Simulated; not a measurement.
**Nb2C(012) (P-3m1 bulk, slab 10 Å thick): what a tunnelling microscope would see**

The task: relax Nb2C(012) (P-3m1 bulk, slab 10 Å thick) and compute the vacuum tail of its states by energy, as an STM tip samples it.

Computed with an electronic-structure code (DFT PBE, scalar-relativistic, plane waves, PAW, unless a step's input says otherwise).

## Step 1: The system as given

It takes space group P2_1/m (No. 11, monoclinic). Conventional cell: a = 7.395 Å, b = 3.148 Å, c = 27.833 Å, α = 90.00°, β = 90.00°, γ = 90.00°. Nb (site symmetry m) is surrounded by 3 C at 2.21 Å. C (site symmetry m) has 5 Nb at 2.21 Å as nearest neighbours. Nb (site symmetry m) is surrounded by 2 C at 2.21 Å. Around C (site symmetry m) lie 6 Nb at 2.21 Å. Only part of the 9 independent sites is listed.

As a file:

```cif
data_structure
_symmetry_space_group_name_H-M 'P 1'
_symmetry_Int_Tables_number 1
_cell_length_a 3.1484
_cell_length_b 7.3955
_cell_length_c 27.8328
_cell_angle_alpha 90.000
_cell_angle_beta 90.000
_cell_angle_gamma 90.000
_cell_volume 648.05
loop_
_atom_site_label
_atom_site_type_symbol
_atom_site_fract_x
_atom_site_fract_y
_atom_site_fract_z
_atom_site_occupancy
Nb1 Nb 0.00000 0.52284 0.32336 1
C1 C 0.50000 0.72815 0.33457 1
Nb2 Nb 0.00000 0.93346 0.34577 1
Nb3 Nb 0.50000 0.25099 0.38953 1
C2 C 0.00000 0.45630 0.40074 1
Nb4 Nb 0.50000 0.66160 0.41195 1
Nb5 Nb 0.00000 0.97913 0.45571 1
C3 C 0.50000 0.18444 0.46691 1
Nb6 Nb 0.00000 0.38975 0.47812 1
Nb7 Nb 0.50000 0.70728 0.52188 1
C4 C 0.00000 0.91259 0.53309 1
Nb8 Nb 0.50000 0.11790 0.54429 1
Nb9 Nb 0.00000 0.43543 0.58805 1
C5 C 0.50000 0.64074 0.59926 1
Nb10 Nb 0.00000 0.84605 0.61047 1
Nb11 Nb 0.50000 0.16358 0.65423 1
C6 C 0.00000 0.36889 0.66543 1
Nb12 Nb 0.50000 0.57419 0.67664 1
```

Slab cut from the bulk at the bulk's listed lattice constants, lower half held.

## Step 2: Relaxing the atoms

Contents of input.yaml:

```yaml
crystal:
  lattice:
    - [3.14837364, 0.0, 0.0]
    - [0.0, 7.39546267, 0.0]
    - [0.0, 0.0, 27.8328351082]
  atoms:
    - { symbol: Nb, position: [0.0, 0.5228395, 0.3233590816] }
    - { symbol: C, position: [0.5, 0.72814765, 0.3345668815] }
    - { symbol: Nb, position: [1.0e-08, 0.93345579, 0.3457746814] }
    - { symbol: Nb, position: [0.5, 0.25098715, 0.389532331] }
    - { symbol: C, position: [0.0, 0.45629529, 0.4007401309] }
    - { symbol: Nb, position: [0.50000001, 0.66160344, 0.4119479208] }
    - { symbol: Nb, position: [0.0, 0.9791348, 0.4557055804] }
    - { symbol: C, position: [0.5, 0.18444294, 0.4669133803] }
    - { symbol: Nb, position: [1.0e-08, 0.38975108, 0.4781211702] }
    - { symbol: Nb, position: [0.5, 0.70728244, 0.5218788298] }
    - { symbol: C, position: [0.0, 0.91259059, 0.5330866197] }
    - { symbol: Nb, position: [0.50000001, 0.11789873, 0.5442944196] }
    - { symbol: Nb, position: [0.0, 0.43543009, 0.5880520792] }
    - { symbol: C, position: [0.5, 0.64073823, 0.5992598691] }
    - { symbol: Nb, position: [1.0e-08, 0.84604638, 0.610467669] }
    - { symbol: Nb, position: [0.5, 0.16357774, 0.6542253186] }
    - { symbol: C, position: [0.0, 0.36888588, 0.6654331185] }
    - { symbol: Nb, position: [0.50000001, 0.57419402, 0.6766409184] }
basis:
  ecutwfc: 420
  fft_grid_basis: typed
kpoints:
  mp_grid: { grid: [8, 4, 1] }
hamiltonian:
  xc: pbe
scf:
  occupations: { method: gaussian, width: 0.1 }
output:
  forces: true
  eigenvalues: true
efield:
  axis: 3
  dipole_correction: true
  ramp_width: 0.04
relax:
  adjacent_minimum: "off"
  f_tol: 0.04
  max_steps: 40
  constraints: [{ sites: [0, 1, 2, 3, 4, 5, 6, 7, 8] }]
```

Run with:

```bash
$ dft run input.yaml --threads 2 --pin off --max-ram 4423MiB --backend cpu --events-out ev --progress --plain --runs-dir out
```

What it wrote:

```text
Warning: RAYON_NUM_THREADS=2 ignored (pool sized by the plan → 2); use --threads N
Engine: dft, aarch64-unknown-linux-gnu
Pseudopotentials: kind: paw
Pseudopotential: Nb, paw, valence charge 13, recommended cutoff 420 eV (normal), Nb.paw
Pseudopotential: C, paw, valence charge 4, recommended cutoff 420 eV (normal), C.paw
Functional definition: PBE
  parameter kappa = 0.804
  parameter beta = 0.06672455060314922
  exchange = pbe_x(kappa = kappa, mu = beta*pi^2/3)
  correlation = pbe_c(beta = beta)
Crystal: 18 atoms, lattice volume = 648.051 Å³
Basis set: ecut = 420 eV, 12723 PW (Γ), exchange–correlation on 48×100×384 points (8 copies of the dense FFT grid, shifted against one another)
Bands: 108, of which v1, the nominal top of the filled ones, is band 90 counted from 1 (89 counted from 0)
Symmetry: 2 space group operations
k-points: 15 of 32 (time reversal used)
Non-local potential: Nb, projectors of the file, l = 0: 3, l = 1: 2, l = 2: 2, l = 3: 1
Non-local potential: C, projectors of the file, l = 0: 2, l = 1: 2, l = 2: 1
PAW form: soft (Blöchl's): semilocal exchange-correlation on the pseudo side does not see the compensation charge
PAW one-centre angular grid: Nb, 590 points (default); XC on 64 Gauss nodes
PAW one-centre angular grid: C, 110 points (default); XC on 64 Gauss nodes
Initial density: superposition of atomic densities (neutral atoms: chi_scale 0, normalization atom), corrected by the library's trained network
Initial wavefunctions: pseudopotential atomic-orbital guess
Functional: x = pbe(κ = 0.804, μ = 0.2195149727645171), c = pbe(β = 0.06672455060314922)
SCF iter   1: F=—  HF=-56134.417425 eV  |F-HF|=—  |Δ(HF+E_count)|=         —  Δρ=6.56e-3  dr2=3.27e0  ethr=1.77e-3  p=-0.000 e·Å  D=-7.84e-10 V/Å  ΔV_dip=0.00 eV  dr2_dipole=1.50e-8  V_vac-E_F(+/−)=4.02/4.02 eV  ⟨swp⟩=8.9  Hψ=7700  notcnv=0
efield: sawtooth ramp at fractional position 0.9800 (placed from the atoms, in the widest stretch of the axis that holds none; the zero of the levels goes with the place), width 0.0400; the density the first Hamiltonian is built on has a dipole p = -0.000 e·Å; the dipole correction subtracts the counter field D = -7.84e-10 V/Å, which shifts the + side's vacuum level by +0.00 eV against the − side's; the planar-averaged density in the ramp window peaks in size at 2.8e-6 e/Å³
preconditioner: auto → LDOS  [metal: Δε(μ)=0.043 eV  Ē_g=5.253 eV  σ=0.100 eV  W_gap=0.23  n_scr=112 (ndim 8)  ℏωp=13.4 eV  f_vac=0.534  D(μ)=10.12/eV (n_scr^D=40)  β→1.0]
SCF iter   2: F=—  HF=-56134.304562 eV  |F-HF|=—  |Δ(HF+E_count)|=   1.13e-1  Δρ=4.07e-3  dr2=8.10e-1  ethr=1.77e-3  p=0.000 e·Å  D=1.30e-5 V/Å  ΔV_dip=-0.00 eV  dr2_dipole=6.56e-7  V_vac-E_F(+/−)=3.46/3.46 eV  ⟨swp⟩=2.1  Hψ=1993  notcnv=0  defer=134
SCF iter   3: F=—  HF=-56134.276536 eV  |F-HF|=—  |Δ(HF+E_count)|=   2.80e-2  Δρ=7.42e-4  dr2=1.80e-2  ethr=4.50e-4  p=0.000 e·Å  D=6.31e-6 V/Å  ΔV_dip=-0.00 eV  dr2_dipole=3.93e-9  V_vac-E_F(+/−)=3.61/3.61 eV  ⟨swp⟩=2.1  Hψ=1720  notcnv=0  defer=140
SCF iter   4: F=—  HF=-56134.277173 eV  |F-HF|=—  |Δ(HF+E_count)|=   6.37e-4  Δρ=2.96e-4  dr2=1.41e-3  ethr=9.99e-6  p=0.000 e·Å  D=9.76e-7 V/Å  ΔV_dip=-0.00 eV  dr2_dipole=5.28e-9  V_vac-E_F(+/−)=3.55/3.55 eV  ⟨swp⟩=2.0  Hψ=2125  notcnv=0  defer=122
SCF iter   5: F=—  HF=-56134.277298 eV  |F-HF|=—  |Δ(HF+E_count)|=   1.24e-4  Δρ=1.29e-4  dr2=2.31e-4  ethr=7.84e-7  p=0.000 e·Å  D=2.43e-6 V/Å  ΔV_dip=-0.00 eV  dr2_dipole=2.06e-8  V_vac-E_F(+/−)=3.54/3.54 eV  ⟨swp⟩=2.1  Hψ=2115  notcnv=0  defer=122
SCF iter   6: F=—  HF=-56134.277356 eV  |F-HF|=—  |Δ(HF+E_count)|=   5.87e-5  Δρ=6.19e-5  dr2=4.60e-5  ethr=1.28e-7  p=0.000 e·Å  D=7.63e-7 V/Å  ΔV_dip=-0.00 eV  dr2_dipole=8.32e-10  V_vac-E_F(+/−)=3.54/3.54 eV  ⟨swp⟩=2.1  Hψ=2166  notcnv=0  defer=122
SCF iter   7: F=-56134.277367 eV  HF=-56134.277363 eV  |F-HF|=3.57e-6  |Δ(HF+E_count)|=   6.83e-6  Δρ=1.67e-5  dr2=3.14e-6  ethr=2.22e-8  p=0.000 e·Å  D=5.90e-7 V/Å  ΔV_dip=-0.00 eV  dr2_dipole=1.96e-11  V_vac-E_F(+/−)=3.53/3.53 eV  ⟨swp⟩=16.2  Hψ=7371  notcnv=0
SCF 1 converged in 7 iterations: F = -56134.277367 eV  dr2 = 3.14e-6
relax step   1: F+E_penalty+E_count = -56134.27736674 eV  Δ(F+E_penalty+E_count) = +0.000e0 eV  max|allowed force component| = 2.012e0 eV/Å  Δτ_max = 0.0000 Å  (7 SCF iters, dr2 threshold 4.00e-5 eV, accepted)
[... 12 lines left out ...]
relax step   2: F+E_penalty+E_count = -56134.47994132 eV  Δ(F+E_penalty+E_count) = -2.026e-1 eV  max|allowed force component| = 1.411e0 eV/Å  Δτ_max = 0.1945 Å  (6 SCF iters, dr2 threshold 1.00e-4 eV, accepted)
[... 10 lines left out ...]
relax step   3: F+E_penalty+E_count = -56134.54617147 eV  Δ(F+E_penalty+E_count) = -6.623e-2 eV  max|allowed force component| = 1.953e-1 eV/Å  Δτ_max = 0.1234 Å  (6 SCF iters, dr2 threshold 1.00e-4 eV, accepted)
[... 11 lines left out ...]
relax step   4: F+E_penalty+E_count = -56134.55481463 eV  Δ(F+E_penalty+E_count) = -8.643e-3 eV  max|allowed force component| = 9.714e-2 eV/Å  Δτ_max = 0.0667 Å  (7 SCF iters, dr2 threshold 2.38e-6 eV, accepted)
[... 10 lines left out ...]
relax step   5: F+E_penalty+E_count = -56134.55624505 eV  Δ(F+E_penalty+E_count) = -1.430e-3 eV  max|allowed force component| = 1.551e-2 eV/Å  Δτ_max = 0.0150 Å  (7 SCF iters, accepted)
SCF converged after 7 iterations
Free energy (F): -56134.556245 eV
Harris-Foulkes:  -56134.556245 eV  (|F-HF|=3.55e-8)
Internal energy: -56134.493122 eV  (E = F + TS)
E sigma→0 (E₀):  -56134.524683 eV
Entropy (-TS):   -0.063123 eV (-3.507 meV/atom)
Fermi energy:    4.582166 eV
Dipole field:    D = -0.003556 V/Å  (p = -0.012734 e·Å, saw-weighted, corrected)
Work function:   Φ+ = 3.6326 eV   Φ− = 3.5336 eV
Levels:          The Fermi level and band energies are counted from a zero that moves with the ramp; work functions are not
--- Per-component energies (eV) ---
  E_band       = -3051.300471
  E_kinetic    = 5238.670646
  E_local      = -226457.934214  (includes V_loc(G=0)·N_el)
  E_nonlocal   = 1581.103782
  E_hartree    = 110404.548175
  E_xc         = -2388.848495
  E_vxc        = -2904.532974  (∫ρ·V_xc dr)
  E_paw        = -37466.540184  (= ΣΔE_a)
  E_vpaw       = -1317.685379  (= ΣTr[D̂ρ^β])
  E_aug_tail   = 0.000111  (compensation charges beyond the density's cutoff)
  E_efield     = 0.000023  (sawtooth field / dipole correction)
  E_vefield    = -0.021438  (∫n·V_field dr)
  E_ewald      = 92954.507034
  E_smearing   = -0.063123  (= −TS)
  E_closure    = 0.000000  (closes the sum)
  Σ components = -56134.556245   (vs F -56134.556245, Δ=0.00e0)
--- Forces (eV/Å), atoms counted from 1 ---
  atom   1  Nb     0.00000000     0.73802224     1.99037106
  atom   2  C      0.00000000     0.12429266    -0.71030524
  atom   3  Nb     0.00000000    -0.77996974     0.57488642
  atom   4  Nb     0.00000000     0.18285770     0.00244251
  atom   5  C      0.00000000     0.20551786    -0.35744573
  atom   6  Nb     0.00000000    -0.42758582    -0.34528653
  atom   7  Nb     0.00000000     0.12590948    -0.32029236
  atom   8  C      0.00000000     0.13178521    -0.19812635
  atom   9  Nb     0.00000000    -0.29925411    -0.64064477
  atom  10  Nb     0.00000000    -0.00320479     0.00072024
  atom  11  C      0.00000000    -0.00264144     0.01550887
  atom  12  Nb     0.00000000     0.01035494     0.00283414
  atom  13  Nb     0.00000000    -0.01198854    -0.00732728
  atom  14  C      0.00000000     0.00310566     0.00728217
  atom  15  Nb     0.00000000    -0.00306161    -0.01411926
  atom  16  Nb     0.00000000    -0.00507134    -0.00722159
  atom  17  C      0.00000000     0.01078788     0.00448541
  atom  18  Nb     0.00000000     0.00008292     0.00220552
  max |Σ_I F_I| component: 6.08e-5 eV/Å
--- Band table (eV; the first three rows and the last of 15) ---
  k-point 0: bands = ["-50.7622", "-50.5474", "-50.5025", "-50.3707", "-50.3320", "-50.3186", "-50.2930", "-50.2736", "-50.2664", "-50.2460", "-50.2182", "-50.1948", "-27.1379", "-27.0476", "-26.9079", "-26.8335", "-26.8194", "-26.7604", "-26.6919", "-26.6817", "-26.6492", "-26.6078", "-26.5713", "-26.5297", "-26.4939", "-26.4716", "-26.3957", "-26.3679", "-26.3430", "-26.3378", "-26.3014", "-26.2730", "-26.2596", "-26.2301", "-26.2048", "-26.2013", "-26.1752", "-26.1709", "-26.1582", "-26.1579", "-26.1361", "-26.1230", "-26.1157", "-26.0949", "-26.0858", "-26.0573", "-26.0425", "-25.9987", "-6.9859", "-6.7111", "-6.4083", "-6.1549", "-5.9008", "-5.8900", "-1.1111", "-1.0517", "-0.9257", "-0.8107", "-0.3830", "-0.3185", "0.4377", "0.4911", "0.5823", "0.7949", "0.8290", "1.0230", "1.1147", "1.1524", "1.1700", "1.2636", "1.3449", "1.4534", "1.6026", "1.8814", "2.4474", "2.5644", "2.6359", "2.7376", "3.1998", "3.3551", "3.5284", "3.6444", "3.7273", "3.7590", "4.0676", "4.1783", "4.3167", "4.4195", "4.6001", "4.6616", "4.7025", "4.7481", "4.7816", "5.0808", "5.3352", "5.5511", "5.5826", "5.6790", "5.7967", "5.8218", "5.9866", "6.2189", "6.2500", "6.3820", "6.5575", "6.6163", "6.7116", "6.7878"]
[... 3 lines left out ...]
--- Relaxed structure (5 steps of the walk, 5 accepted, 0 SCFs on fresh bases) ---
  F+E_penalty+E_count = -56134.55624505 eV   max|allowed force component| = 1.551e-2 eV/Å
  atoms:
    - { symbol: Nb, position: [0.0, 0.5228395, 0.32335908159999993] }
    - { symbol: C, position: [0.5, 0.7281476500000001, 0.3345668815] }
    - { symbol: Nb, position: [-1.3240158114169795e-17, 0.9334557900000001, 0.34577468139999995] }
    - { symbol: Nb, position: [0.5, 0.25098715, 0.389532331] }
    - { symbol: C, position: [0.0, 0.4562952900000001, 0.40074013089999994] }
    - { symbol: Nb, position: [0.5, 0.66160344, 0.4119479207999999] }
    - { symbol: Nb, position: [0.0, 0.9791348000000001, 0.4557055804] }
    - { symbol: C, position: [0.5, 0.18444294, 0.4669133803] }
    - { symbol: Nb, position: [-1.3240158114169795e-17, 0.3897510800000001, 0.47812117019999995] }
    - { symbol: Nb, position: [0.5, 0.7116467836914261, 0.5217891775409761] }
    - { symbol: C, position: [0.0, 0.9143236549752422, 0.532961414189508] }
    - { symbol: Nb, position: [0.5, 0.11781027870076731, 0.5441305796923467] }
    - { symbol: Nb, position: [0.0, 0.44042613212107395, 0.5855701409980298] }
    - { symbol: C, position: [0.5, 0.642300273818144, 0.5971609441912714] }
    - { symbol: Nb, position: [-1.3240158114169795e-17, 0.8444913258148747, 0.6094470269797388] }
    - { symbol: Nb, position: [0.5, 0.172169431561387, 0.6483782834298945] }
    - { symbol: C, position: [0.0, 0.36464915490347405, 0.665299336529249] }
    - { symbol: Nb, position: [0.5, 0.5638851248383995, 0.6702712928426788] }
```

It took 6.1 min on 2 threads of Arm Neoverse V1, shared host; peak memory 1.5 GiB.

The steps of the relaxation:

```csv
step,energy from step 1 (eV/cell),largest force component (eV/Å)
1,0.0000,2.0117
2,-0.2026,1.4112
3,-0.2688,0.1953
4,-0.2774,0.0971
5,-0.2789,0.0155
```

Step 1 is the start.

The cell repeats along c, and a dipole correction in the vacuum removes the field between the copies.

Atoms 1, 2, 3, 4, 5, 6, 7, 8, 9 (counted from 1; the input counts from 0) are held at their places.

From the log: work function 3.63 eV (top face), 3.53 eV (bottom face); dipole along +c -0.013 e·Å per cell.

(Part 1 of 2 ends here.)
